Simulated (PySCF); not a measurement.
**C₅H₁₂Si: NMR shifts at several levels of theory, part 1 of 2**

How much do the NMR shifts of C₅H₁₂Si (`C=C[Si](C)(C)C`) depend on the level of theory, and what does each level cost?

The runs use PySCF 2.14.0, with density-fitted response routines of our own; the level of theory stands in each step. All values are computed, except where a source is named. Atoms are numbered from 0 throughout.

**Measured values to compare with.**

From Pretsch, Buehlmann, Badertscher, Structure Determination of Organic Compounds, 4th ed. (2009), for a solution: ¹H shift of H8 against TMS 6.11 ppm; ¹H shift of H6 against TMS 5.88 ppm; ¹H shift of H7 against TMS 5.63 ppm.

How close the calculation comes is told below.

## 1. The starting structure

18 atoms, charge 0, multiplicity 1; geometry from: GFN2-xTB. The atoms were then displaced at random by about 0.03 Å, so the start is not that level's minimum.

Bonds of the start (Å): C0–C1 1.42, C1–Si2 1.94, Si2–C3 1.87, Si2–C4 1.88, Si2–C5 1.88, C0–H6 1.06, C0–H7 1.00, C1–H8 1.13, C3–H9 1.17, C3–H10 0.98, C3–H11 1.12, C4–H12 1.14, C4–H13 1.10, C4–H14 1.11, C5–H15 1.08, C5–H16 1.07, C5–H17 1.09.

## 2. Optimising the geometry at PBE0-D3(BJ)/def2-SVP

The job: settings as JSON, then the geometry in Å.

```
{"job": {"xc": "PBE0", "basis": "def2-SVP", "d3": "d3bj", "grid": 1, "shake": 0.03, "kind": "geom"}, "charge": 0, "multiplicity": 1}
C      2.435610    -0.701070     0.815010
C      1.520670     0.355360     0.540060
Si    -0.303390     0.141840    -0.096470
C     -0.780940     1.861150    -0.647780
C     -1.360410    -0.557480     1.293520
C     -0.271290    -1.055560    -1.547650
H      3.416190    -0.470080     1.141720
H      2.128530    -1.638800     0.666300
H      1.891590     1.398020     0.745710
H     -1.874420     1.772740    -1.055950
H     -0.245010     2.289060    -1.348240
H     -0.934220     2.548430     0.217480
H     -1.641440     0.242600     2.054870
H     -2.356590    -0.871090     0.956960
H     -0.890930    -1.411890     1.819720
H      0.499470    -0.770150    -2.248640
H     -0.061150    -2.053270    -1.218990
H     -1.246090    -1.050250    -2.033200
```

The run is started by

```bash
> OMP_NUM_THREADS=1 python probes_run.py task.json out
```

One launch serves the whole session: the jobs run in the order shown.

The log of the run:

```text
step   0  E = -486.63094442  max force = 0.139461
step   1  E = -486.66676412  max force = 0.018035
step   2  E = -486.66841575  max force = 0.008142
step   3  E = -486.66871084  max force = 0.002844
step   4  E = -486.66887579  max force = 0.003462
step   5  E = -486.66899509  max force = 0.001271
step   6  E = -486.66939063  max force = 0.004886
step   7  E = -486.66977288  max force = 0.007436
step   8  E = -486.67008644  max force = 0.005771
step   9  E = -486.67044165  max force = 0.001870
step  10  E = -486.67053634  max force = 0.001896
step  11  E = -486.67070133  max force = 0.001091
step  12  E = -486.67080053  max force = 0.001287
step  13  E = -486.67087898  max force = 0.001122
step  14  E = -486.67091984  max force = 0.000662
step  15  E = -486.67092927  max force = 0.000224
optimisation converged
```

It took 3.9 min on 1 thread of Arm Neoverse N1, shared host; peak memory 0.64 GiB.

The steps of the relaxation:

```
step  energy from step 0 (eV)  largest force component (eV/Å)
   0                   0.0000                          7.1714
   1                  -0.9747                          0.9274
   2                  -1.0196                          0.4187
   3                  -1.0277                          0.1462
   4                  -1.0322                          0.1780
   5                  -1.0354                          0.0654
   6                  -1.0462                          0.2512
   7                  -1.0566                          0.3824
   8                  -1.0651                          0.2968
   9                  -1.0748                          0.0962
  10                  -1.0774                          0.0975
  11                  -1.0818                          0.0561
  12                  -1.0845                          0.0662
  13                  -1.0867                          0.0577
  14                  -1.0878                          0.0340
  15                  -1.0880                          0.0115
```

Distances of close pairs at the start and the end, largest changes first:

```
  bond  before (Å)  after (Å)  change (Å)
C3–H10       0.980      1.101      +0.121
 C0–H7       0.998      1.096      +0.098
 C0–C1       1.424      1.338      -0.086
 C3–H9       1.171      1.102      -0.069
C1–Si2       1.944      1.879      -0.065
C4–H12       1.140      1.102      -0.038
 C0–H6       1.059      1.096      +0.037
C5–H16       1.071      1.101      +0.030
```

The next job starts from the end point, and lists it.

```
                         at the end point                value
  point group (found at 0.08 Å tolerance)                   Cs
rotational constants (GHz, main isotopes)  3.088, 1.949, 1.921
                        dipole moment (D)                 0.18
```

## 3. Nuclear shieldings: WP04/pcSseg-1

The job: settings as JSON, then the geometry in Å.

```
{"job": {"kind": "nmr", "xc": "WP04", "basis": "pcSseg-1", "pop": false}, "charge": 0, "multiplicity": 1}
C      2.489812    -0.485287     0.460313
C      1.416125     0.232848     0.810548
Si    -0.276843     0.105412     0.006289
C     -0.752658     1.791855    -0.685335
C     -1.536657    -0.400665     1.312188
C     -0.228825    -1.172147    -1.373152
H      3.457933    -0.376730     0.963079
H      2.453813    -1.221257    -0.351381
H      1.539492     0.949786     1.635756
H     -1.750180     1.761952    -1.152354
H     -0.030355     2.124270    -1.447346
H     -0.776333     2.553187     0.110510
H     -1.558223     0.324981     2.140857
H     -2.550567    -0.449752     0.883322
H     -1.296899    -1.388579     1.735299
H      0.501907    -0.897542    -2.150206
H      0.040326    -2.168428    -0.988411
H     -1.215687    -1.254343    -1.855545
```

With the program's defaults for keys left out, this is: GIAO WP04/pcSseg-1 NMR shielding, non-relativistic, gas phase.

The log of the run:

```text
coarse grid: 14496 points
cycle   1  E = -495.5468089576  dE =  1.122e-01  |g| = 8.778e-01  |ddm| = 3.727e+00
cycle   2  E = -495.4486631042  dE =  9.815e-02  |g| = 1.036e+00  |ddm| = 1.507e+00
cycle   3  E = -495.7423037080  dE = -2.936e-01  |g| = 9.330e-02  |ddm| = 9.188e-01
cycle   4  E = -495.7433090413  dE = -1.005e-03  |g| = 7.140e-02  |ddm| = 1.223e-01
cycle   5  E = -495.7446415074  dE = -1.332e-03  |g| = 8.308e-03  |ddm| = 5.250e-02
cycle   6  E = -495.7446557894  dE = -1.428e-05  |g| = 3.782e-03  |ddm| = 1.075e-02
cycle   7  E = -495.7446593325  dE = -3.543e-06  |g| = 4.092e-04  |ddm| = 3.538e-03
final grid: 132432 points
cycle   8  E = -495.7963420124  dE = -4.377e-05  |g| = 8.637e-03  |ddm| = 2.857e-02
cycle   9  E = -495.7963332858  dE =  8.727e-06  |g| = 1.041e-02  |ddm| = 1.528e-02
cycle  10  E = -495.7963615196  dE = -2.823e-05  |g| = 4.575e-04  |ddm| = 8.205e-03
cycle  11  E = -495.7963615458  dE = -2.614e-08  |g| = 2.252e-04  |ddm| = 4.707e-04
cycle  12  E = -495.7963615566  dE = -1.088e-08  |g| = 1.008e-04  |ddm| = 2.240e-04
cycle  13  E = -495.7963615589  dE = -2.281e-09  |g| = 4.017e-05  |ddm| = 1.047e-04
cycle  14  E = -495.7963615593  dE = -4.308e-10  |g| = 3.706e-06  |ddm| = 3.328e-05
converged SCF energy = -495.7963615593

GIAO shielding tensors (ppm)
atom      isotropic    diamagn.    paramagn.     s11        s22        s33       span
  0 C       34.730     255.673    -220.943    -91.502     45.100    150.592    242.094
  1 C       26.419     264.820    -238.401    -98.279     17.970    159.567    257.846
  2 Si     345.623     885.713    -540.090    335.118    342.031    359.719     24.601
  3 C      172.553     255.996     -83.443    169.764    171.288    176.607      6.842
  4 C      172.473     255.986     -83.514    169.584    171.277    176.558      6.974
  5 C      175.674     257.194     -81.520    171.914    177.234    177.874      5.959
  6 H       25.794      28.772      -2.978     23.004     24.939     29.439      6.436
  7 H       26.019      33.621      -7.602     22.644     24.571     30.841      8.197
  8 H       25.670      32.883      -7.212     22.815     25.504     28.692      5.877
  9 H       31.523      31.454       0.069     27.858     29.205     37.505      9.647
 10 H       31.525      32.066      -0.541     27.679     29.312     37.585      9.906
 11 H       31.424      31.709      -0.285     27.590     29.065     37.617     10.027
 12 H       31.426      31.717      -0.291     27.594     29.069     37.617     10.023
 13 H       31.522      31.451       0.072     27.872     29.206     37.490      9.619
 14 H       31.529      32.065      -0.537     27.672     29.324     37.590      9.917
 15 H       31.390      33.086      -1.696     27.991     28.672     37.509      9.518
 16 H       31.388      33.094      -1.706     27.990     28.677     37.497      9.507
 17 H       31.530      31.961      -0.431     27.757     29.365     37.468      9.711
```

Wall time 35 s (1 thread of Arm Neoverse N1, shared host); peak memory 0.82 GiB.

The references, computed at this level on geometries of the same kind, shield at (ppm): ¹H TMS 31.56, ¹³C TMS 172.4, ²⁹Si TMS 338.7. Their shielding less the atom's gives the shift. The references are single molecules in the gas phase. Atoms listed in one row are averaged.

```
                            atoms                               environment  σ (ppm)  δ (ppm)  measured
                               C1                                 alkene CH     26.4    146.0         –
                               C0                      terminal =CH2 carbon     34.7    137.7         –
                       C3, C4, C5                methyl carbon bonded to Si    173.6     -1.1         –
                               H8                  hydrogen on an alkene CH    25.67     5.89      6.11
                               H6        hydrogen on a terminal =CH2 carbon    25.79     5.77      5.88
                               H7        hydrogen on a terminal =CH2 carbon    26.02     5.55      5.63
H9, H10, H11, H12, H13 and 4 more  hydrogen on a methyl carbon bonded to Si    31.47     0.09         –
                              Si2                     silicon bonded to 4 C    345.6     -6.9         –
```

Sources of the measured values: solution, not stated per compound (mostly CDCl3 or CCl4); Pretsch, Buehlmann, Badertscher, Structure Determination of Organic Compounds, 4th ed. (2009), against TMS.

## 4. Shielding tensors: B97-2/pcSseg-1

The job, as its differences from that of step 3:

```diff
@@ -1,2 +1,2 @@
-{"job": {"kind": "nmr", "xc": "WP04", "basis": "pcSseg-1", "pop": false}, "charge": 0, "multiplicity": 1}
+{"job": {"kind": "nmr", "xc": "B97-2", "basis": "pcSseg-1", "pop": false}, "charge": 0, "multiplicity": 1}
 C      2.489812    -0.485287     0.460313
```

With the program's defaults for keys left out, this is: GIAO B97-2/pcSseg-1 NMR shielding, non-relativistic, gas phase.

The log of the run:

```text
coarse grid: 14496 points
cycle   1  E = -487.0598707486  dE =  1.429e-01  |g| = 5.583e-01  |ddm| = 3.608e+00
cycle   2  E = -487.0399907825  dE =  1.988e-02  |g| = 6.211e-01  |ddm| = 9.766e-01
cycle   3  E = -487.1428471933  dE = -1.029e-01  |g| = 5.616e-02  |ddm| = 5.494e-01
cycle   4  E = -487.1434870297  dE = -6.398e-04  |g| = 3.043e-02  |ddm| = 6.917e-02
cycle   5  E = -487.1437255469  dE = -2.385e-04  |g| = 5.297e-03  |ddm| = 2.444e-02
cycle   6  E = -487.1437332951  dE = -7.748e-06  |g| = 6.086e-04  |ddm| = 5.888e-03
final grid: 132432 points
cycle   7  E = -487.1697110829  dE = -4.618e-05  |g| = 2.882e-03  |ddm| = 2.438e-02
cycle   8  E = -487.1697110347  dE =  4.816e-08  |g| = 1.979e-03  |ddm| = 3.156e-03
cycle   9  E = -487.1697115590  dE = -5.242e-07  |g| = 1.138e-03  |ddm| = 2.172e-03
cycle  10  E = -487.1697118895  dE = -3.306e-07  |g| = 1.799e-04  |ddm| = 9.341e-04
cycle  11  E = -487.1697118976  dE = -8.066e-09  |g| = 5.964e-05  |ddm| = 2.070e-04
cycle  12  E = -487.1697118985  dE = -9.204e-10  |g| = 4.159e-06  |ddm| = 5.041e-05
converged SCF energy = -487.1697118985

GIAO shielding tensors (ppm)
atom      isotropic    diamagn.    paramagn.     s11        s22        s33       span
  0 C       46.821     254.579    -207.757    -75.667     54.156    161.975    237.643
  1 C       38.586     263.437    -224.851    -83.154     29.053    169.858    253.012
  2 Si     363.804     882.971    -519.167    354.215    358.416    378.783     24.568
  3 C      183.993     254.984     -70.991    180.956    182.791    188.233      7.277
  4 C      183.902     254.973     -71.071    180.747    182.778    188.181      7.434
  5 C      187.581     256.065     -68.484    183.252    189.089    190.402      7.150
  6 H       25.264      28.736      -3.472     22.318     24.371     29.102      6.783
  7 H       25.515      32.822      -7.307     22.107     24.055     30.384      8.278
  8 H       25.097      32.360      -7.264     22.326     24.925     28.040      5.714
  9 H       31.339      31.067       0.271     27.353     28.855     37.807     10.453
 10 H       31.347      31.461      -0.114     27.168     28.947     37.926     10.758
 11 H       31.225      31.237      -0.012     27.070     28.678     37.926     10.856
 12 H       31.227      31.242      -0.016     27.074     28.681     37.925     10.851
 13 H       31.337      31.065       0.273     27.368     28.855     37.789     10.420
 14 H       31.352      31.462      -0.111     27.163     28.960     37.931     10.768
 15 H       31.216      32.379      -1.162     27.478     28.267     37.904     10.425
 16 H       31.214      32.387      -1.173     27.478     28.273     37.890     10.412
 17 H       31.344      31.480      -0.136     27.265     29.015     37.753     10.489
```

It took 32 s on 1 thread of Arm Neoverse N1, shared host; peak memory 0.78 GiB.

In short: δ C1 145.1, C0 136.9, C3 -1.5, Si2 -6.4, H8 6.28, H6 6.11 ppm (means over like atoms).

## 5. Shielding tensors: BHandHLYP/pcSseg-1

The job, as its differences from that of step 4:

```diff
@@ -1,2 +1,2 @@
-{"job": {"kind": "nmr", "xc": "B97-2", "basis": "pcSseg-1", "pop": false}, "charge": 0, "multiplicity": 1}
+{"job": {"kind": "nmr", "xc": "BHandHLYP", "basis": "pcSseg-1", "pop": false}, "charge": 0, "multiplicity": 1}
 C      2.489812    -0.485287     0.460313
```

Method: GIAO BHandHLYP/pcSseg-1 NMR shielding, non-relativistic, gas phase.

The log of the run:

```text
coarse grid: 14496 points
cycle   1  E = -487.0120427054  dE =  2.869e-01  |g| = 4.189e-01  |ddm| = 3.527e+00
cycle   2  E = -487.0376501769  dE = -2.561e-02  |g| = 3.040e-01  |ddm| = 5.657e-01
cycle   3  E = -487.0609713243  dE = -2.332e-02  |g| = 3.871e-02  |ddm| = 2.614e-01
cycle   4  E = -487.0612222626  dE = -2.509e-04  |g| = 2.811e-02  |ddm| = 5.348e-02
cycle   5  E = -487.0614207699  dE = -1.985e-04  |g| = 1.852e-03  |ddm| = 2.181e-02
cycle   6  E = -487.0614215771  dE = -8.072e-07  |g| = 8.448e-04  |ddm| = 2.662e-03
final grid: 132432 points
cycle   7  E = -487.0917364357  dE = -1.347e-05  |g| = 3.321e-03  |ddm| = 1.084e-02
cycle   8  E = -487.0917374074  dE = -9.717e-07  |g| = 2.734e-03  |ddm| = 4.961e-03
cycle   9  E = -487.0917392935  dE = -1.886e-06  |g| = 1.344e-04  |ddm| = 2.097e-03
cycle  10  E = -487.0917392964  dE = -2.883e-09  |g| = 9.110e-05  |ddm| = 1.995e-04
cycle  11  E = -487.0917392985  dE = -2.079e-09  |g| = 2.381e-05  |ddm| = 9.441e-05
cycle  12  E = -487.0917392986  dE = -1.337e-10  |g| = 5.375e-06  |ddm| = 1.981e-05
converged SCF energy = -487.0917392986

GIAO shielding tensors (ppm)
atom      isotropic    diamagn.    paramagn.     s11        s22        s33       span
  0 C       42.545     254.355    -211.811    -91.437     55.647    163.424    254.860
  1 C       33.578     263.867    -230.289    -98.564     27.639    171.658    270.222
  2 Si     364.504     881.082    -516.577    354.486    359.823    379.204     24.718
  3 C      184.241     254.612     -70.371    180.953    183.247    188.522      7.569
  4 C      184.148     254.604     -70.455    180.762    183.214    188.469      7.707
  5 C      187.770     255.684     -67.915    183.627    189.226    190.456      6.830
  6 H       25.392      28.697      -3.304     22.341     24.311     29.525      7.185
  7 H       25.614      32.837      -7.222     22.175     23.999     30.670      8.495
  8 H       25.219      32.360      -7.141     22.512     24.868     28.277      5.765
  9 H       31.413      31.097       0.315     27.346     28.876     38.016     10.670
 10 H       31.427      31.497      -0.069     27.177     28.992     38.114     10.937
 11 H       31.297      31.265       0.032     27.076     28.711     38.104     11.029
 12 H       31.300      31.272       0.028     27.081     28.716     38.104     11.023
 13 H       31.413      31.096       0.317     27.361     28.878     37.998     10.637
 14 H       31.431      31.498      -0.067     27.171     29.003     38.118     10.946
 15 H       31.275      32.415      -1.139     27.472     28.302     38.052     10.580
 16 H       31.272      32.423      -1.151     27.471     28.308     38.038     10.567
 17 H       31.390      31.501      -0.110     27.214     28.990     37.968     10.754
```

It took 32 s on 1 thread of Arm Neoverse N1, shared host; peak memory 0.82 GiB.

In short: δ C1 150.4, C0 141.4, C3 -1.4, Si2 -6.1, H8 6.22, H6 6.05 ppm (means over like atoms).

## 6. Nuclear shieldings: CAM-B3LYP/pcSseg-1

The job, as its differences from that of step 5:

```diff
@@ -1,2 +1,2 @@
-{"job": {"kind": "nmr", "xc": "BHandHLYP", "basis": "pcSseg-1", "pop": false}, "charge": 0, "multiplicity": 1}
+{"job": {"kind": "nmr", "xc": "CAM-B3LYP", "basis": "pcSseg-1", "pop": false}, "charge": 0, "multiplicity": 1}
 C      2.489812    -0.485287     0.460313
```

Level: GIAO CAM-B3LYP/pcSseg-1 NMR shielding, non-relativistic, gas phase.

The log of the run:

```text
coarse grid: 14496 points
cycle   1  E = -487.0123755654  dE =  2.822e-01  |g| = 4.466e-01  |ddm| = 3.545e+00
cycle   2  E = -487.0312318091  dE = -1.886e-02  |g| = 3.694e-01  |ddm| = 5.967e-01
cycle   3  E = -487.0648188746  dE = -3.359e-02  |g| = 3.112e-02  |ddm| = 2.827e-01
cycle   4  E = -487.0649234785  dE = -1.046e-04  |g| = 2.808e-02  |ddm| = 4.787e-02
cycle   5  E = -487.0651160116  dE = -1.925e-04  |g| = 2.019e-03  |ddm| = 2.073e-02
cycle   6  E = -487.0651169723  dE = -9.606e-07  |g| = 9.490e-04  |ddm| = 2.817e-03
final grid: 132432 points
cycle   7  E = -487.1120515658  dE = -2.140e-05  |g| = 4.150e-03  |ddm| = 1.214e-02
cycle   8  E = -487.1120526368  dE = -1.071e-06  |g| = 3.667e-03  |ddm| = 5.891e-03
cycle   9  E = -487.1120559273  dE = -3.291e-06  |g| = 2.004e-04  |ddm| = 2.590e-03
cycle  10  E = -487.1120559330  dE = -5.666e-09  |g| = 1.321e-04  |ddm| = 2.672e-04
cycle  11  E = -487.1120559372  dE = -4.217e-09  |g| = 3.468e-05  |ddm| = 1.259e-04
cycle  12  E = -487.1120559375  dE = -2.625e-10  |g| = 6.635e-06  |ddm| = 2.718e-05
converged SCF energy = -487.1120559375

GIAO shielding tensors (ppm)
atom      isotropic    diamagn.    paramagn.     s11        s22        s33       span
  0 C       39.915     253.927    -214.012    -91.225     48.823    162.146    253.371
  1 C       29.590     263.118    -233.528   -100.561     20.186    169.145    269.706
  2 Si     349.647     882.119    -532.471    339.800    343.647    365.494     25.694
  3 C      182.872     254.068     -71.196    179.388    181.583    187.645      8.256
  4 C      182.778     254.060     -71.281    179.183    181.560    187.592      8.408
  5 C      186.501     255.176     -68.675    181.935    188.259    189.309      7.374
  6 H       25.245      28.562      -3.317     22.297     24.320     29.120      6.823
  7 H       25.460      32.814      -7.354     21.970     23.994     30.416      8.446
  8 H       25.025      32.123      -7.099     22.121     24.855     28.097      5.976
  9 H       31.299      30.939       0.361     27.328     28.821     37.750     10.422
 10 H       31.322      31.329      -0.008     27.145     28.925     37.895     10.751
 11 H       31.180      31.095       0.085     27.030     28.640     37.870     10.840
 12 H       31.183      31.101       0.082     27.035     28.644     37.870     10.835
 13 H       31.299      30.937       0.362     27.343     28.822     37.732     10.388
 14 H       31.326      31.331      -0.006     27.139     28.938     37.900     10.761
 15 H       31.171      32.253      -1.083     27.446     28.220     37.846     10.400
 16 H       31.168      32.262      -1.094     27.445     28.226     37.832     10.387
 17 H       31.287      31.348      -0.060     27.211     28.958     37.693     10.482
```

Wall time 44 s (1 thread of Arm Neoverse N1, shared host); peak memory 0.87 GiB.

In short: δ C1 152.9, C0 142.5, C3 -1.6, Si2 -6.2, H8 6.30, H6 6.08 ppm (means over like atoms).

(Continued in part 2 of 2.)
